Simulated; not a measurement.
# GeH6SeSi: single points with varied inputs, part 2 of 2

Gaussian basis; the settings change from run to run. The steps go on from the part before.

## (7) rPW86-PBE/def2-mTZVP

Set apart from the defaults: unrestricted orbitals, D4 dispersion, high accuracy.

in.yaml reads:

```yaml
crystal:
  periodic: [false, false, false]
  atoms:
    - {symbol: Si, position_ang: [-0.754887, 0.820513, -1.278457]}
    - {symbol: Se, position_ang: [1.367826, 0.708894, -0.472323]}
    - {symbol: Ge, position_ang: [0.847253, -0.801662, 1.261183]}
    - {symbol: H, position_ang: [-1.226756, -0.517818, -1.718716]}
    - {symbol: H, position_ang: [-0.718402, 1.749371, -2.434148]}
    - {symbol: H, position_ang: [-1.689694, 1.335012, -0.244475]}
    - {symbol: H, position_ang: [0.279276, -2.099036, 0.665964]}
    - {symbol: H, position_ang: [2.166349, -1.072089, 1.994083]}
    - {symbol: H, position_ang: [-0.182566, -0.169484, 2.209789]}
basis:
  gaussian: {orbitals: def2-mTZVP}
magnetization: {spin_polarized: true, initial_magnetization: 0}
hamiltonian: {xc: {name: rPW86-PBE}, dispersion: d4}
accuracy: high
output: {forces: true}
```

On the command line:

```
$ dft run in.yaml --threads 4 --pin off --events-out ev --progress --plain --max-ram 10444MiB
```

Output, cut to the lines that bear on the results:

```text
Functional definition: rPW86-PBE
  name "rPW86-PBE"
  cite "Murray, Lee & Langreth, J. Chem. Theory Comput. 5, 2754 (2009) doi:10.1021/ct900365q"
  cite "Perdew, Burke & Ernzerhof, Phys. Rev. Lett. 77, 3865 (1996) doi:10.1103/PhysRevLett.77.3865"
  parent pbe
[...]
2168 factors; integrals over basis functions are off by at most 5.7e-9 eV
[...]
mean field -129897.28815416 eV, -4773.6372921211 hartree, gradient 7.5e-8 eV, S^2 0.000000; 0 other end points of the search recorded, 0 dependent functions left out
[...]
reference -129897.28816867 eV, -4773.6372926543 hartree; 43, 43 occupied and 69, 69 virtual orbitals, 2168 factors
Total energy: -129897.54507218 eV, -4773.6467336841 hartree
Atom 0 at    -0.754887     0.820513    -1.278457 Å, force    -0.302101     0.030102    -0.131915 eV/Å
Atom 1 at     1.367826     0.708894    -0.472323 Å, force     0.608639     0.319051    -0.210569 eV/Å
Atom 2 at     0.847253    -0.801662     1.261183 Å, force    -0.029870    -0.163871     0.196837 eV/Å
Atom 3 at    -1.226756    -0.517818    -1.718716 Å, force    -0.079269    -0.091583    -0.045533 eV/Å
Atom 4 at    -0.718402     1.749371    -2.434148 Å, force    -0.017234     0.066620    -0.088972 eV/Å
Atom 5 at    -1.689694     1.335012    -0.244475 Å, force    -0.110960     0.035665     0.055899 eV/Å
Atom 6 at     0.279276    -2.099036     0.665964 Å, force    -0.093142    -0.210740    -0.058680 eV/Å
Atom 7 at     2.166349    -1.072089     1.994083 Å, force     0.183763    -0.051786     0.120060 eV/Å
Atom 8 at    -0.182566    -0.169484     2.209789 Å, force    -0.159826     0.066541     0.162873 eV/Å
Dipole moment:    -0.149091    -0.118643     0.102043 e Å
```

It took 9.5 s on 4 threads of INTEL XEON PLATINUM 8581C at 2.10GHz, shared host; peak memory 0.71 GiB.

Largest force 0.719 eV/Å, dipole 1.04 D, ⟨S²⟩ 0.000.

## (8) SPW92/aug-cc-pVDZ

This run has relativity set to none.

in.yaml, as its differences from that of step 7:

```diff
@@ -13,6 +13,4 @@
 basis:
-  gaussian: {orbitals: def2-mTZVP}
-magnetization: {spin_polarized: true, initial_magnetization: 0}
-hamiltonian: {xc: {name: rPW86-PBE}, dispersion: d4}
-accuracy: high
+  gaussian: {orbitals: aug-cc-pVDZ}
+hamiltonian: {xc: {name: SPW92}, pseudopotentials: {relativity: none}}
 output: {forces: true}
```

Launched as before.

Output, cut to the lines that bear on the results:

```text
Functional definition: SPW92
  name "SPW92"
  cite "Dirac, Proc. Camb. Phil. Soc. 26, 376 (1930) doi:10.1017/S0305004100016108"
  cite "Slater, Phys. Rev. 81, 385 (1951) doi:10.1103/PhysRev.81.385"
  cite "Perdew & Wang, Phys. Rev. B 45, 13244 (1992) doi:10.1103/PhysRevB.45.13244"
[...]
1611 factors; their error is unknown
[...]
mean field -129630.11335739 eV, -4763.8187994374 hartree, gradient 2.3e-5 eV, S^2 0.000000; 0 other end points of the search recorded, 0 dependent functions left out
[...]
reference -129630.11342776 eV, -4763.8188020234 hartree; 43, 43 occupied and 110, 110 virtual orbitals, 1611 factors
Total energy: -129630.11342776 eV, -4763.8188020234 hartree
Atom 0 at    -0.754887     0.820513    -1.278457 Å, force     0.170930    -0.060153     0.129979 eV/Å
Atom 1 at     1.367826     0.708894    -0.472323 Å, force     0.171781    -0.019599     0.077613 eV/Å
Atom 2 at     0.847253    -0.801662     1.261183 Å, force    -0.007475     0.092255    -0.117071 eV/Å
Atom 3 at    -1.226756    -0.517818    -1.718716 Å, force    -0.109215    -0.378368    -0.121556 eV/Å
Atom 4 at    -0.718402     1.749371    -2.434148 Å, force     0.040197     0.254039    -0.306432 eV/Å
Atom 5 at    -1.689694     1.335012    -0.244475 Å, force    -0.241160     0.149912     0.298343 eV/Å
Atom 6 at     0.279276    -2.099036     0.665964 Å, force    -0.051280    -0.110615    -0.079195 eV/Å
Atom 7 at     2.166349    -1.072089     1.994083 Å, force     0.123126    -0.006808     0.045419 eV/Å
Atom 8 at    -0.182566    -0.169484     2.209789 Å, force    -0.096903     0.079337     0.072899 eV/Å
Dipole moment:    -0.145068    -0.126172     0.112801 e Å
```

It took 1.1 s on 4 threads of INTEL XEON PLATINUM 8581C at 2.10GHz, shared host; peak memory 0.26 GiB.

Largest force 0.412 eV/Å, dipole 1.07 D.

## (9) RPBE/def2-mTZVP

This run has charge -1, multiplicity 2, atoms shaken by 0.08 Å, finite nuclei, D4 dispersion.

in.yaml reads:

```yaml
crystal:
  periodic: [false, false, false]
  atoms:
    - {symbol: Si, position_ang: [-0.651779, 0.855684, -1.236450]}
    - {symbol: Se, position_ang: [1.346685, 0.783240, -0.426922]}
    - {symbol: Ge, position_ang: [0.927108, -0.732533, 1.249243]}
    - {symbol: H, position_ang: [-1.079687, -0.429360, -1.679437]}
    - {symbol: H, position_ang: [-0.667854, 1.722000, -2.354753]}
    - {symbol: H, position_ang: [-1.602649, 1.345608, -0.141046]}
    - {symbol: H, position_ang: [0.265795, -2.282449, 0.602435]}
    - {symbol: H, position_ang: [2.204494, -1.010119, 2.130629]}
    - {symbol: H, position_ang: [-0.153066, -0.209700, 2.333074]}
basis:
  gaussian: {orbitals: def2-mTZVP, nuclear_model: gaussian}
total_charge: -1
magnetization: {spin_polarized: true, initial_magnetization: 1}
hamiltonian: {xc: {name: RPBE}, dispersion: d4}
```

Same command.

Output:

```text
Functional definition: RPBE
  name "RPBE"
  cite "Hammer, Hansen & Nørskov, Phys. Rev. B 59, 7413 (1999) doi:10.1103/PhysRevB.59.7413"
  cite "Perdew, Burke & Ernzerhof, Phys. Rev. Lett. 77, 3865 (1996) doi:10.1103/PhysRevLett.77.3865"
  parameter kappa = 0.804
  parameter beta = 0.06672455060314922
  exchange = rpbe_x(kappa = kappa, mu = beta*pi^2/3)
  correlation = pbe_c(beta = beta)
1191 factors; their error is unknown
mean field evaluation 1: about -129832.3361 eV, gradient 2.5e1 eV
mean field evaluation 2: about -129829.7092 eV, gradient 3.6e1 eV
mean field evaluation 4: about -129834.8322 eV, gradient 2.4e0 eV
mean field evaluation 8: about -129834.8674 eV, gradient 8.6e-2 eV
mean field evaluation 16: about -129834.8232 eV, gradient 2.1e-4 eV
mean field evaluation 32: about -129834.7598 eV, gradient 1.2e0 eV
mean field -129834.82318136 eV, -4771.3417467108 hartree, gradient 8.3e-6 eV, S^2 0.751351; 6 other end points of the search recorded, 0 dependent functions left out
reference -129834.82322854 eV, -4771.3417484448 hartree; 44, 43 occupied and 68, 69 virtual orbitals, 1191 factors
Total energy: -129835.66668557 eV, -4771.3727449190 hartree
```

Run time: 2.6 s. Hardware: 4 threads of INTEL XEON PLATINUM 8581C at 2.10GHz, shared host.

⟨S²⟩ 0.751.

## (10) r2SCANh/def2-TZVP

This run has multiplicity 3, restricted open-shell orbitals, coordinates scaled by 1.25, density fitting with cc-pVTZ-jkfit, D3(BJ) with three-body dispersion, the search for lower states set to light.

in.yaml reads:

```yaml
crystal:
  periodic: [false, false, false]
  atoms:
    - {symbol: Si, position_ang: [-0.943609, 1.025641, -1.598071]}
    - {symbol: Se, position_ang: [1.709782, 0.886117, -0.590404]}
    - {symbol: Ge, position_ang: [1.059066, -1.002077, 1.576479]}
    - {symbol: H, position_ang: [-1.533444, -0.647273, -2.148394]}
    - {symbol: H, position_ang: [-0.898003, 2.186713, -3.042684]}
    - {symbol: H, position_ang: [-2.112117, 1.668765, -0.305594]}
    - {symbol: H, position_ang: [0.349095, -2.623795, 0.832455]}
    - {symbol: H, position_ang: [2.707937, -1.340111, 2.492604]}
    - {symbol: H, position_ang: [-0.228207, -0.211855, 2.762236]}
basis:
  gaussian: {orbitals: def2-TZVP, fitting: {mean_field: cc-pVTZ-jkfit}}
magnetization: {spin_polarized: false, initial_magnetization: 2}
hamiltonian: {xc: {name: r2SCANh}, dispersion: d3bjatm}
scf: {lower_state_search: light}
output: {forces: true}
```

Launched as before.

Output, cut to the lines that bear on the results:

```text
Functional definition: r2SCANh
  name "r2SCANh"
  cite "Bursch, Neugebauer, Ehlert & Grimme, J. Chem. Phys. 156, 134105 (2022) doi:10.1063/5.0086040"
  cite "Furness, Kaplan, Ning, Perdew & Sun, J. Phys. Chem. Lett. 11, 8208 (2020) doi:10.1021/acs.jpclett.0c02405"
  cite "Furness, Kaplan, Ning, Perdew & Sun, J. Phys. Chem. Lett. 11, 9248 (2020) doi:10.1021/acs.jpclett.0c03077"
  parent r2scan
[...]
715 factors; integrals over basis functions are off by at most 3.0e-1 eV
[...]
mean field -129834.24277061 eV, -4771.3204170092 hartree, gradient 1.4e-5 eV, S^2 2.000000; 9 other end points of the search recorded, 0 dependent functions left out
[...]
reference -129834.24278706 eV, -4771.3204176140 hartree; 44, 42 occupied and 125, 127 virtual orbitals, 715 factors
Total energy: -129834.32836094 eV, -4771.3235623961 hartree
Atom 0 at    -0.943609     1.025641    -1.598071 Å, force    -1.120576     0.283833    -0.708920 eV/Å
Atom 1 at     1.709782     0.886117    -0.590404 Å, force    -2.015385    -0.081154    -0.529725 eV/Å
Atom 2 at     1.059066    -1.002077     1.576479 Å, force    -0.105937    -1.054347     1.288784 eV/Å
Atom 3 at    -1.533444    -0.647273    -2.148394 Å, force     1.082424     2.742142     0.941902 eV/Å
Atom 4 at    -0.898003     2.186713    -3.042684 Å, force    -0.151679    -1.917457     2.361811 eV/Å
Atom 5 at    -2.112117     1.668765    -0.305594 Å, force     2.031774    -1.057439    -2.081280 eV/Å
Atom 6 at     0.349095    -2.623795     0.832455 Å, force     0.883657     1.976138     1.103240 eV/Å
Atom 7 at     2.707937    -1.340111     2.492604 Å, force    -2.233746     0.251489    -0.983796 eV/Å
Atom 8 at    -0.228207    -0.211855     2.762236 Å, force     1.629469    -1.143206    -1.392016 eV/Å
Dipole moment:    -0.172671     0.301270    -0.432257 e Å
```

Run time: 21 s. Hardware: 4 threads of INTEL XEON PLATINUM 8581C at 2.10GHz, shared host; peak memory 0.84 GiB.

Largest force 3.095 eV/Å, dipole 2.66 D.

## (11) The runs in one table

| level | charge | multiplicity | geometry | functions | energy (eV) | time |
| --- | --- | --- | --- | --- | --- | --- |
| HSE06/cc-pVTZ-DK | 0 | 1 | relaxed | 204 | -131207.426 | 2.3 s |
| B3LYP5/def2-TZVPP | 0 | 1 | shaken | 222 | -129835.542 | 2 s |
| BHLYP/aug-cc-pVTZ | 0 | 1 | shaken, point charge | 306 | -129846.056 | 8.5 s |
| revPBE0/cc-pVTZ | 1 | 2 | relaxed | 204 | -129828.273 | 11 s |
| LC-wPBE/aug-cc-pVDZ | 0 | 1 | relaxed | 153 | -129823.782 | 1.7 s |
| rPW86-PBE/def2-mTZVP | 0 | 1 | relaxed | 112 | -129897.545 | 9.5 s |
| SPW92/aug-cc-pVDZ | 0 | 1 | relaxed | 153 | -129630.113 | 1.1 s |
| RPBE/def2-mTZVP | -1 | 2 | shaken | 112 | -129835.667 | 2.6 s |
| r2SCANh/def2-TZVP | 0 | 3 | scaled | 169 | -129834.328 | 21 s |

## (12) Summary of results

What follows sums up all 2 parts.

| quantity | value |
| --- | --- |
| runs | 9 |
| quickest | SPW92/aug-cc-pVDZ, 1.1 s |
| slowest | r2SCANh/def2-TZVP, 21 s |
| spread of total energies, same state and geometry | 1577.3 eV |
| dipole, same state and geometry | 1.04 to 1.23 D |

**Reading.** r2SCANh/def2-TZVP took 18 times as long as SPW92/aug-cc-pVDZ. The jobs differ in tasks and options as well as level. The totals spread over 1577 eV; they can't be compared across methods or bases. Some of these runs are scalar-relativistic and others not, which shifts the totals of all-electron atoms past neon by several eV an atom and more; core potentials, where a basis has them, take the core out of the total altogether. At the PBE0-D4/def2-TZVP geometry and in the same state, the sound runs without point charges leave forces up to 0.72 eV/Å (rPW86-PBE/def2-mTZVP). At that geometry and state the dipole changes by 19 % between the lowest and highest value.

Hardware used for the timed runs behind this: 4 threads of Intel Xeon Platinum 8581C. The machines were shared with other jobs. The program was a development build.
